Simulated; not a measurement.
# The first electron to leave Si¹¹⁺

Si¹¹⁺ stands in [He] 2s1. From which sub-shell is an electron easiest to take? Each removal is a run of its own. The parent's configuration is the lowest that an earlier search found at this level.

Program: a radial shooting solver on a logarithmic mesh, Libxc functionals. Level of theory: scalar-relativistic Kohn-Sham, LDA (Slater exchange, Perdew-Wang correlation), spin-polarised, spherical densities, finite nucleus; open shells are filled with parallel spins first. These are calculated values, not measurements, unless marked.

1 further run of the same task is left out (set aside as unsound or not needed).

## Step 1: The atom as given

```
element            : silicon (Z = 14)
charge             : +11
electrons          : 3
configuration      : [He] 2s1
nuclear rms radius : 3.1224 fm
```

Outer shells as boxes (Hund's rule):

Si¹¹⁺
```
[He] core
2s [↑ ]
```

In the logs a row gives level, spin channel, occupation and eigenvalue; Etot, Ekin, Encl (electron-nucleus), Eh (Hartree) and Exc are energies, all in hartree; err is the last residual, it the number of iterations.

## Step 2: The parent, Si¹¹⁺

The parent was computed earlier with the same settings: E = -206.055532 hartree. Its outer levels (eV):

```csv
level,occupation,energy (eV)
1s up,1,-2274.9
1s down,1,-2271.3
2s up,1,-502.95
2s down,0,-486.85
```

## Step 3: Remove 2s: [He]

Input:

```text
Z 14
configuration [He]
relativity scalar-relativistic
functional lda,pw
spin polarised
nucleus finite rms 3.1224 fm
c 137.035999084
```

Standard output:

```text
1s      1   1.0000         -86.13050888
1s      2   1.0000         -86.13050888
Etot -186.85349286129136
Ekin 187.6357577696594
Encl -384.00042285895273
Eh 17.050728801316424
Exc -7.539556573314444
err 4.4827903931642455e-10
it 12
```

E − E(parent) = 522.51 eV.

## Step 4: Remove 1s: 1s1 2s1

Input: that of step 3 with these lines changed.

```diff
@@ -1,3 +1,3 @@
 Z 14
-configuration [He]
+configuration 1s1 2s1
 relativity scalar-relativistic
```

Standard output:

```text
1s      1   1.0000         -91.89939359
2s      1   1.0000         -21.18166522
Etot -119.62918092294579
Ekin 120.15802488213572
Encl -242.94417315907748
Eh 8.21080342628159
Exc -5.053836072285623
err 1.462804987207581e-09
it 12
```

E − E(parent) = 2351.8 eV.

## Step 5: All runs together

```csv
case,final configuration,Δ-SCF (eV),−ε of the level emptied (eV)
remove 2s,[He],522.51,502.95
remove 1s,1s1 2s1,2351.8,2271.3
```

What this shows: The 2s electron leaves first, at 522.51 eV; the next cheapest, 1s, costs 2351.8 eV. 2s is also the highest occupied level of the parent. NIST lists 523.42 eV (theoretical), between the same two configurations. 

Time and hardware: 3 timed runs behind this took 0.03 to 0.04 s of wall time each, on one thread (processor not recorded).
